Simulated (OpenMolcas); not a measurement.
# Pt⁶⁺ among point charges: CASSCF and CASPT2 levels and susceptibility, part 2 of 2

Aim: the splitting of the states of Pt⁶⁺ in the field of 4 point charges, its lowest levels with spin-orbit coupling and its magnetic susceptibility.

OpenMolcas 26.06; ANO-RCC-VTZP, DKH2, active space 4 electrons in 5 orbitals (5d), orbitals: per spin and parity. Surroundings: 4 point charges of -1.6 e arranged as a tetrahedron (Td), 1.91 Å from the ion. Earlier steps stand in the parts before.

## Step 7: CASPT2: IPEA 0.25, imaginary shift 0.1 (closed shells correlated: 4f 5s 5p)

Input file a.inp:

```
>>> COPY JOB001 $Project.JobIph
&CASPT2
Multistate=5 1 2 3 4 5
NoMult
Frozen=23
IPEA=0.25
Imaginary=0.1
MaxIter=60
WThr=0.0 0.3 0.05
PrWF=0.5
NoMix
>>> COPY JOB002 $Project.JobIph
&CASPT2
Multistate=45 1 2 3 4 5 6 7 8 9 10 11 12 13 14 15 16 17 18 19 20 21 22
23 24 25 26 27 28 29 30 31 32 33 34 35 36 37 38 39 40 41 42 43 44 45
NoMult
Frozen=23
IPEA=0.25
Imaginary=0.1
MaxIter=60
WThr=0.0 0.3 0.05
PrWF=0.5
NoMix
>>> COPY JOB003 $Project.JobIph
&CASPT2
Multistate=50 1 2 3 4 5 6 7 8 9 10 11 12 13 14 15 16 17 18 19 20 21 22
23 24 25 26 27 28 29 30 31 32 33 34 35 36 37 38 39 40 41 42 43 44 45 46
47 48 49 50
NoMult
Frozen=23
IPEA=0.25
Imaginary=0.1
MaxIter=60
WThr=0.0 0.3 0.05
PrWF=0.5
NoMix
```

The log of the run:

```text
Orbital specifications:
      -----------------------

      Symmetry species                           1
                                                 a
      Frozen orbitals                           23
      Inactive orbitals                         11
      Active orbitals                            5
      Secondary orbitals                        45
      Deleted orbitals                           0
      Number of basis functions                 84
Type of calculation                        SS-CASPT2
      Fock operator                              state-specific
      IPEA shift                                 0.25
      Real shift                                 0.00
      Imaginary shift                            0.10
      The input orbitals will be transformed to quasi-canonical
Reference energy:      -18398.1641869475
      E2 (Non-variational):      -0.4466424912
      Shift correction:          -0.0000733805
      E2 (Variational):          -0.4467158718
      Total energy:          -18398.6109028193
      Residual norm:              0.0000000326
      Reference weight:           0.95000
      Contributions to the CASPT2 correlation energy
      Active & Virtual Only:         -0.0324299473
      One Inactive Excited:          -0.1688107990
      Two Inactive Excited:          -0.2454017450
Reference energy:      -18398.1641869475
      E2 (Non-variational):      -0.4466685078
      Shift correction:          -0.0000734088
      E2 (Variational):          -0.4467419167
      Total energy:          -18398.6109288642
      Residual norm:              0.0000000329
      Reference weight:           0.95000
      Contributions to the CASPT2 correlation energy
      Active & Virtual Only:         -0.0324335390
      One Inactive Excited:          -0.1688347897
      Two Inactive Excited:          -0.2454001791
::    CASPT2 Root  1     Total energy: -18398.61090282
::    CASPT2 Root  2     Total energy: -18398.61092886
::    CASPT2 Root  3     Total energy: -18398.61094683
::    CASPT2 Root  4     Total energy: -18398.59862739
::    CASPT2 Root  5     Total energy: -18398.59859544
Orbital specifications:
      -----------------------

      Symmetry species                           1
                                                 a
      Frozen orbitals                           23
      Inactive orbitals                         11
      Active orbitals                            5
      Secondary orbitals                        45
      Deleted orbitals                           0
      Number of basis functions                 84
Type of calculation                        SS-CASPT2
      Fock operator                              state-specific
      IPEA shift                                 0.25
      Real shift                                 0.00
      Imaginary shift                            0.10
      The input orbitals will be transformed to quasi-canonical
Reference energy:      -18398.0743681198
      E2 (Non-variational):      -0.4525238248
      Shift correction:          -0.0000807782
      E2 (Variational):          -0.4526046030
      Total energy:          -18398.5269727229
      Residual norm:              0.0000004368
      Reference weight:           0.94850
      Contributions to the CASPT2 correlation energy
      Active & Virtual Only:         -0.0378291093
      One Inactive Excited:          -0.1698423164
      Two Inactive Excited:          -0.2448523991
Reference energy:      -18398.0743681198
      E2 (Non-variational):      -0.4528780353
      Shift correction:          -0.0000814554
      E2 (Variational):          -0.4529594907
      Total energy:          -18398.5273276105
      Residual norm:              0.0000004517
      Reference weight:           0.94837
      Contributions to the CASPT2 correlation energy
      Active & Virtual Only:         -0.0379804592
      One Inactive Excited:          -0.1700021252
      Two Inactive Excited:          -0.2448954509
::    CASPT2 Root  1     Total energy: -18398.52697272
::    CASPT2 Root  2     Total energy: -18398.52732761
::    CASPT2 Root  3     Total energy: -18398.52680566
::    CASPT2 Root  4     Total energy: -18398.52303177
::    CASPT2 Root  5     Total energy: -18398.52301195
::    CASPT2 Root  6     Total energy: -18398.52396104
::    CASPT2 Root  7     Total energy: -18398.51989004
::    CASPT2 Root  8     Total energy: -18398.51982675
::    CASPT2 Root  9     Total energy: -18398.51916516
::    CASPT2 Root 10     Total energy: -18398.51542601
::    CASPT2 Root 11     Total energy: -18398.51564138
::    CASPT2 Root 12     Total energy: -18398.51396573
::    CASPT2 Root 13     Total energy: -18398.51414931
::    CASPT2 Root 14     Total energy: -18398.51417930
::    CASPT2 Root 15     Total energy: -18398.51077357
::    CASPT2 Root 16     Total energy: -18398.51073396
::    CASPT2 Root 17     Total energy: -18398.51074153
::    CASPT2 Root 18     Total energy: -18398.50504774
::    CASPT2 Root 19     Total energy: -18398.50532678
::    CASPT2 Root 20     Total energy: -18398.50523102
::    CASPT2 Root 21     Total energy: -18398.50505359
::    CASPT2 Root 22     Total energy: -18398.50472163
::    CASPT2 Root 23     Total energy: -18398.50473926
::    CASPT2 Root 24     Total energy: -18398.50482497
::    CASPT2 Root 25     Total energy: -18398.49971394
::    CASPT2 Root 26     Total energy: -18398.49946422
::    CASPT2 Root 27     Total energy: -18398.49449540
::    CASPT2 Root 28     Total energy: -18398.49104436
::    CASPT2 Root 29     Total energy: -18398.49102566
::    CASPT2 Root 30     Total energy: -18398.49104304
Orbital specifications:
      -----------------------

      Symmetry species                           1
                                                 a
      Frozen orbitals                           23
      Inactive orbitals                         11
      Active orbitals                            5
      Secondary orbitals                        45
      Deleted orbitals                           0
      Number of basis functions                 84
Type of calculation                        SS-CASPT2
      Fock operator                              state-specific
      IPEA shift                                 0.25
      Real shift                                 0.00
      Imaginary shift                            0.10
      The input orbitals will be transformed to quasi-canonical
Reference energy:      -18398.0363461888
      E2 (Non-variational):      -0.4509968070
      Shift correction:          -0.0000738933
      E2 (Variational):          -0.4510707003
      Total energy:          -18398.4874168891
      Residual norm:              0.0000001974
      Reference weight:           0.94963
      Contributions to the CASPT2 correlation energy
      Active & Virtual Only:         -0.0381377552
      One Inactive Excited:          -0.1681983821
      Two Inactive Excited:          -0.2446606698
Reference energy:      -18398.0294007821
      E2 (Non-variational):      -0.4544876112
      Shift correction:          -0.0000773462
      E2 (Variational):          -0.4545649574
      Total energy:          -18398.4839657395
      Residual norm:              0.0000002756
      Reference weight:           0.94853
      Contributions to the CASPT2 correlation energy
      Active & Virtual Only:         -0.0380443616
      One Inactive Excited:          -0.1728768749
      Two Inactive Excited:          -0.2435663746
::    CASPT2 Root  1     Total energy: -18398.48741689
::    CASPT2 Root  2     Total energy: -18398.48396574
::    CASPT2 Root  3     Total energy: -18398.48393988
::    CASPT2 Root  4     Total energy: -18398.48345844
::    CASPT2 Root  5     Total energy: -18398.47993423
::    CASPT2 Root  6     Total energy: -18398.48004235
::    CASPT2 Root  7     Total energy: -18398.48002462
::    CASPT2 Root  8     Total energy: -18398.47304964
::    CASPT2 Root  9     Total energy: -18398.47338698
::    CASPT2 Root 10     Total energy: -18398.47180158
::    CASPT2 Root 11     Total energy: -18398.47282356
::    CASPT2 Root 12     Total energy: -18398.47102198
::    CASPT2 Root 13     Total energy: -18398.47023947
::    CASPT2 Root 14     Total energy: -18398.47108130
::    CASPT2 Root 15     Total energy: -18398.47011063
::    CASPT2 Root 16     Total energy: -18398.47001661
::    CASPT2 Root 17     Total energy: -18398.47033546
::    CASPT2 Root 18     Total energy: -18398.46432748
::    CASPT2 Root 19     Total energy: -18398.46433256
::    CASPT2 Root 20     Total energy: -18398.45908253
::    CASPT2 Root 21     Total energy: -18398.45912886
::    CASPT2 Root 22     Total energy: -18398.45910022
::    CASPT2 Root 23     Total energy: -18398.44793628
::    CASPT2 Root 24     Total energy: -18398.45212621
::    CASPT2 Root 25     Total energy: -18398.45204663
::    CASPT2 Root 26     Total energy: -18398.45221363
::    CASPT2 Root 27     Total energy: -18398.43820448
::    CASPT2 Root 28     Total energy: -18398.43834525
::    CASPT2 Root 29     Total energy: -18398.42639970
::    CASPT2 Root 30     Total energy: -18398.42311267
```

This run took 47 s in all on 1 thread, shared host.

SS-CASPT2: lowest energy less the reference's lowest, -0.4467 hartree; reference weights 0.939 to 0.950.

States without spin-orbit coupling:

| state | degeneracy | E (cm-1) | free-ion L (%) |
| --- | --- | --- | --- |
| 5T2 | 3 | 0 | D (100) |
| 5E | 2 | 2703 | D (100) |
| 3T1 | 3 | 18412 | H (81) |
| 3T2 | 3 | 19224 | H (91) |
| 3T1 | 3 | 20038 | H (72) |
| 3E | 2 | 20936 | H (96) |
| 3T1 | 3 | 21251 | P (68) |
| 3T2 | 3 | 21986 | G (50) |
| 3T1 | 3 | 23204 | F (50) |
| 3A2 | 1 | 23236 | F (100) |
| 3T2 | 3 | 23300 | F (49) |
| 3E | 2 | 24436 | G (95) |
| 3A1 | 1 | 25554 | G (100) |
| 3T1 | 3 | 26312 | G (67) |
| 1A1 | 1 | 27107 | I (61) |
| 1T1 | 3 | 27904 | I (77) |
| 1T2 | 3 | 28735 | I (98) |
| 3T2 | 3 | 28976 | D (98) |
| 1E | 2 | 30223 | I (51) |
| 1A1 | 1 | 30310 | G (54) |
| 3E | 2 | 30385 | D (99) |
| 1A2 | 1 | 30534 | I (100) |
| 1T2 | 3 | 30758 | I (90) |
| 1T1 | 3 | 30896 | G (77) |

With spin-orbit coupling:

```csv
E (cm-1),Degeneracy,Label,2S+1
0,1,A1,5
7600,3,T1,5
13110,3,T2,5
13950,2,E,5
17070,3,T1,5
17790,3,T2,5
18880,1,A2,5
19790,2,E,5
19870,3,T2,5
19950,3,T1,5
20010,1,A1,5
26670,1,A1,3
29130,3,T1,3
29180,2,E,3
29540,3,T2,3
29900,1,A1,3
32290,1,A2,3
33420,3,T2,3
34060,3,T1,3
34380,3,T2,3
34770,2,E,3
35620,3,T1,3
36350,3,T2,3
36460,2,E,3
```

Powder χT (cm³ K/mol): 0.00 at 2 K, 0.00 at 5 K, 0.00 at 10 K, 0.00 at 20 K, 0.00 at 50 K, 0.01 at 100 K, 0.01 at 150 K, 0.02 at 200 K, 0.02 at 250 K, 0.03 at 300 K.

## Step 8: The methods side by side

A. CASSCF
B. SS-CASPT2, IPEA 0.25, imaginary shift 0.1 (closed shells correlated: 4f 5s 5p)

| method | ground state | first state of that spin (cm-1) | first gap with spin-orbit (cm-1) | χT at 300 K |
| --- | --- | --- | --- | --- |
| A | 5T2 | 5E 2518 | 6931.2 | 0.03 |
| B | 5T2 | 5E 2703 | 7598.8 | 0.03 |

## Step 9: Outcome

What follows sums up all 2 parts.

| quantity | value |
| --- | --- |
| method | SS-CASPT2, IPEA 0.25, imaginary shift 0.1 (closed shells correlated: 4f 5s 5p) |
| spin-free ground state | 5T2, 3-fold in its orbital part |
| first state of the same spin within the active space | 5E at 2700 cm⁻¹ |
| lowest level | 1-fold A1 |
| next level | 7598.8 cm⁻¹ |
| χT at 300 K | 0.03 cm³ K/mol |
| effective moment at 300 K | 0.49 μB |

Cost by method:

| method | time of its own steps | time with the reference |
| --- | --- | --- |
| A. CASSCF | 24 s | 24 s |
| B. SS-CASPT2, IPEA 0.25, imaginary shift 0.1, +4f 5s 5p | 47 s | 71 s |

Times are of one thread on a shared host.

In words: The spin-free ground state (5T2) comes to 100 % from free-ion D terms and keeps the highest spin of the shell. χT at 300 K is 0.03, against 3.01 cm³ K/mol for the spin alone, so spin-orbit coupling lowers it. An active space of the d shell alone favours high spin; real ions in strong fields can be low spin. CASPT2 does not keep the components of a term degenerate, and the means are used. The field of point charges can differ much from that of real complexes. Point charges carry no covalency, so the field is a model and not that of real ligands.
